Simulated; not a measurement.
# SiAs+ (singlet): correlated methods under varied settings at distance Si1–As2 = 1.858 Å, part 2 of 2

Gaussian basis; the settings change from run to run.

### 7 BCCD(T) on RHF/6-31G*

in.yaml

```yaml
crystal:
  periodic: [false, false, false]
  atoms:
    - {symbol: Si, position_ang: [0.000000, 0.000000, 0.000000]}
    - {symbol: As, position_ang: [0.000000, 0.000000, 1.858000]}
basis:
  gaussian: {orbitals: "6-31G*"}
total_charge: 1
magnetization: {spin_polarized: false}
correlation: {method: bccd_t, electrons: valence}
scf: {omitted_lower_state_checks: [cluster_reference]}
output: {forces: true}
```

Launch:

```sh
dft run in.yaml --threads 1 --pin off --events-out ev --progress --plain --max-ram 2393MiB
```

The log of the run, cut to the lines that bear on the results:

```text
Functional definition: HF
  name "HF"
  cite "Fock, Z. Phys. 61, 126 (1930) doi:10.1007/BF01340294"
  parent pbe
[...]
496 factors; integrals over basis functions are off by at most 8.3e-4 eV
[...]
mean field -68636.89782182 eV, -2522.3594711915 hartree, gradient 1.9e-6 eV, S^2 0.000000; 10 other end points of the search recorded, 0 dependent functions left out; unrestricted orbitals would lower it
14 core orbitals not correlated: weight in the atoms' cores, before any rotation towards them, 1.000 or more for the frozen orbitals, at most 0.000 for the correlated occupied ones
reference -68636.89782182 eV, -2522.3594711915 hartree; 9, 9 occupied and 31, 31 virtual orbitals, 496 factors
second order -9.08156140 eV of doubles, -0.00000000 eV of singles
cycle   1  -8.85499976 eV  change    2.3e-1 eV  update   1.3e-1
[...]
cycle  24  -9.46255550 eV  change   -2.8e-8 eV  update   1.3e-7
perturbative correction -0.49263257 eV, -0.0181039130 hartree
[...]
Total energy: -68646.85300988 eV, -2522.7253176050 hartree
Atom 0 at     0.000000     0.000000     0.000000 Å, force     0.000001    -0.000000    -8.413025 eV/Å
Atom 1 at     0.000000     0.000000     1.858000 Å, force    -0.000001    -0.000000     8.413026 eV/Å
Dipole moment:    -0.002920     0.000000    -0.622970 e Å
Checks for a lower state left out: cluster_reference
```

Run time: 3.8 s. Hardware: 1 thread of Arm Neoverse V2, shared host.

From the report: correlation -9.9552 eV; largest double amplitude 0.16.

### 8 CCSD on RHF/cc-pVDZ

in.yaml

```yaml
crystal:
  periodic: [false, false, false]
  atoms:
    - {symbol: Si, position_ang: [0.000000, 0.000000, 0.000000]}
    - {symbol: As, position_ang: [0.000000, 0.000000, 1.858000]}
basis:
  gaussian: {orbitals: cc-pVDZ}
total_charge: 1
magnetization: {spin_polarized: false}
correlation: {method: ccsd, electrons: outside_noble_gas}
scf: {lower_state_search: off}
```

The command is unchanged.

The log of the run, cut to the lines that bear on the results:

```text
Functional definition: HF
  name "HF"
  cite "Fock, Z. Phys. 61, 126 (1930) doi:10.1007/BF01340294"
  parent pbe
[...]
514 factors; integrals over basis functions are off by at most 1.1e-3 eV
[...]
mean field -68644.46135712 eV, -2522.6374259870 hartree, gradient 5.7e-6 eV, S^2 0.000000; 0 other end points of the search recorded, 0 dependent functions left out
19 core orbitals not correlated: weight in the atoms' cores, before any rotation towards them, 1.000 or more for the frozen orbitals, at most 0.000 for the correlated occupied ones
reference -68644.46135712 eV, -2522.6374259870 hartree; 4, 4 occupied and 22, 22 virtual orbitals, 514 factors
second order -5.02318159 eV of doubles, -0.00000000 eV of singles
cycle   1  -5.04488337 eV  change   -2.2e-2 eV  update   1.2e-1
[...]
cycle  12  -5.47642127 eV  change   -2.5e-6 eV  update   4.5e-6
Total energy: -68649.93777839 eV, -2522.8386807567 hartree
Checks for a lower state left out: stability, starts, cluster_reference, orbital_swaps, neighbouring_geometries, increment
```

It took 0.45 s on 1 thread of Arm Neoverse V2, shared host.

From the report: correlation -5.4764 eV; T1 0.029; largest double amplitude 0.17.

### 9 CCSDT/cc-pVDZ

in.yaml

```yaml
crystal:
  periodic: [false, false, false]
  atoms:
    - {symbol: Si, position_ang: [0.000000, 0.000000, 0.000000]}
    - {symbol: As, position_ang: [0.000000, 0.000000, 1.858000]}
basis:
  gaussian: {orbitals: cc-pVDZ}
total_charge: 1
magnetization: {spin_polarized: true, initial_magnetization: 0}
hamiltonian: {xc: {name: B3LYP}}
correlation: {method: ccsdt, electrons: outside_noble_gas}
```

Launched as before.

The log of the run, cut to the lines that bear on the results:

```text
Functional definition: B3LYP
  name "B3LYP"
  cite "Stephens, Devlin, Chabalowski & Frisch, J. Phys. Chem. 98, 11623 (1994) doi:10.1021/j100096a001"
  cite "Becke, Phys. Rev. A 38, 3098 (1988) doi:10.1103/PhysRevA.38.3098"
  cite "Lee, Yang & Parr, Phys. Rev. B 37, 785 (1988) doi:10.1103/PhysRevB.37.785"
  cite "Vosko, Wilk & Nusair, Can. J. Phys. 58, 1200 (1980) doi:10.1139/p80-159"
[...]
856 factors; integrals over basis functions are off by at most 1.2e-7 eV
[...]
mean field -68707.09606241 eV, -2524.9392089512 hartree, gradient 2.8e-6 eV, S^2 0.914262; 19 other end points of the search recorded, 0 dependent functions left out
19 core orbitals not correlated: weight in the atoms' cores, before any rotation towards them, 0.999 or more for the frozen orbitals, at most 0.000 for the correlated occupied ones
reference -68645.16383023 eV, -2522.6632413979 hartree; 4, 4 occupied and 22, 22 virtual orbitals, 856 factors
second order -4.02941518 eV of doubles, -0.22148089 eV of singles
cycle   1  -4.40941724 eV  change   -1.6e-1 eV  update   1.0e-1
[...]
cycle  36  -5.09346176 eV  change   -5.7e-7 eV  update   7.3e-7
WARN: the results are in doubt because among natural orbitals full CI differs from the method by +0.110 eV
Total energy: -68650.25729200 eV, -2522.8504226652 hartree
In doubt: among natural orbitals full CI differs from the method by +0.110 eV
```

Wall time 27 s (1 thread of Arm Neoverse V2, shared host).

From the report: ⟨S²⟩ of the determinant 0.914 (pure singlet: 0.00); correlation -5.0935 eV; T1 0.040; largest double amplitude 0.42. The determinant is far from a pure spin state, so its energy mixes those of several spin states (harmless only where they are near-degenerate, as at dissociation). The orbitals are Kohn-Sham ones, so correlation energy and T1 don't compare with those on Hartree-Fock orbitals. The program marks this result as in doubt; its last lines say why.

### 10 BCCD/def2-SVPD

in.yaml

```yaml
crystal:
  periodic: [false, false, false]
  atoms:
    - {symbol: Si, position_ang: [0.000000, 0.000000, 0.000000]}
    - {symbol: As, position_ang: [0.000000, 0.000000, 1.858000]}
basis:
  gaussian: {orbitals: def2-SVPD}
total_charge: 1
magnetization: {spin_polarized: false}
hamiltonian: {xc: {name: B3LYP}}
correlation: {method: bccd, electrons: outside_noble_gas}
output: {forces: true}
```

Launched as before.

The log of the run, cut to the lines that bear on the results:

```text
Functional definition: B3LYP
  name "B3LYP"
  cite "Stephens, Devlin, Chabalowski & Frisch, J. Phys. Chem. 98, 11623 (1994) doi:10.1021/j100096a001"
  cite "Becke, Phys. Rev. A 38, 3098 (1988) doi:10.1103/PhysRevA.38.3098"
  cite "Lee, Yang & Parr, Phys. Rev. B 37, 785 (1988) doi:10.1103/PhysRevB.37.785"
  cite "Vosko, Wilk & Nusair, Can. J. Phys. 58, 1200 (1980) doi:10.1139/p80-159"
[...]
592 factors; integrals over basis functions are off by at most 1.0e-3 eV
[...]
mean field -68697.51860282 eV, -2524.5872438032 hartree, gradient 1.9e-6 eV, S^2 0.000000; 10 other end points of the search recorded, 0 dependent functions left out; unrestricted orbitals would lower it
[...]
unrestricted determinant -68636.59635859 eV, -2522.3483926224 hartree, S^2 1.0566
19 core orbitals not correlated: weight in the atoms' cores, before any rotation towards them, 0.999 or more for the frozen orbitals, at most 0.000 for the correlated occupied ones
reference -68634.72165307 eV, -2522.2794984649 hartree; 4, 4 occupied and 39, 39 virtual orbitals, 592 factors
second order -5.58882551 eV of doubles, -0.18791342 eV of singles
cycle   1  -5.41038376 eV  change    3.6e-1 eV  update   1.3e-1
[...]
cycle  16  -5.84509119 eV  change   -3.3e-7 eV  update   2.1e-7
WARN: the results are in doubt because among natural orbitals full CI differs from the method by -0.132 eV
[...]
Total energy: -68640.56674426 eV, -2522.4943016042 hartree
Atom 0 at     0.000000     0.000000     0.000000 Å, force    -0.000000    -0.000000    -8.441681 eV/Å
Atom 1 at     0.000000     0.000000     1.858000 Å, force     0.000000     0.000000     8.441680 eV/Å
Dipole moment:    -0.000000    -0.000000    -0.626669 e Å
In doubt: among natural orbitals full CI differs from the method by -0.132 eV
```

Run time: 8.5 s. Hardware: 1 thread of Arm Neoverse V2, shared host.

From the report: correlation -5.8451 eV; largest double amplitude 0.17. The program marks this result as in doubt; its last lines say why.

### 11 All runs side by side

Where basis and cores are those of an earlier RCCSDTQ/cc-pVDZ run (-68650.3770 eV), and the state is the same kind, the miss against it is given. † marks a result that the program doubts.

```csv
level,correlated,functions,energy (eV),from RCCSDTQ (meV),time
CCSDT(Q) on UHF/STO-3G,outside noble gas,27,-67883.1528,,5.5 s
MP2 on UHF/cc-pVDZ,outside noble gas,45,-68649.3030,1073.9,2.1 s
"MRCISD+Q(6,7)/cc-pVDZ",outside noble gas,45,-68650.3827,-5.7,8 s
BCCD on RHF/cc-pVDZ †,outside noble gas,45,-68649.8884,488.6,7.5 s
BCCD/aug-cc-pVDZ (on r2SCAN orbitals) †,outside noble gas,63,-68649.8182,,12 s
BCCD(T) on RHF/6-31G*,valence,54,-68646.8530,,3.8 s
CCSD on RHF/cc-pVDZ,outside noble gas,45,-68649.9378,439.2,0.45 s
CCSDT/cc-pVDZ (on B3LYP orbitals) †,outside noble gas,45,-68650.2573,119.7,27 s
BCCD/def2-SVPD (on B3LYP orbitals) †,outside noble gas,62,-68640.5667,,8.5 s
```

### 12 Results

The summary covers parts 1 to 2.

| quantity | value |
| --- | --- |
| runs | 9 |
| quickest | CCSD on RHF/cc-pVDZ, 0.45 s |
| slowest | CCSDT/cc-pVDZ (on B3LYP orbitals) †, 27 s |

Total energies in different bases, with other cores or another treatment of relativity can't be set against each other. CCSDT/cc-pVDZ (on B3LYP orbitals) † took 59 times as long as CCSD on RHF/cc-pVDZ; the jobs differ in more than the method. Among the correlated runs with a miss given, it spans -6 to +1074 meV. Cores frozen from Kohn-Sham orbitals shift the total energy.
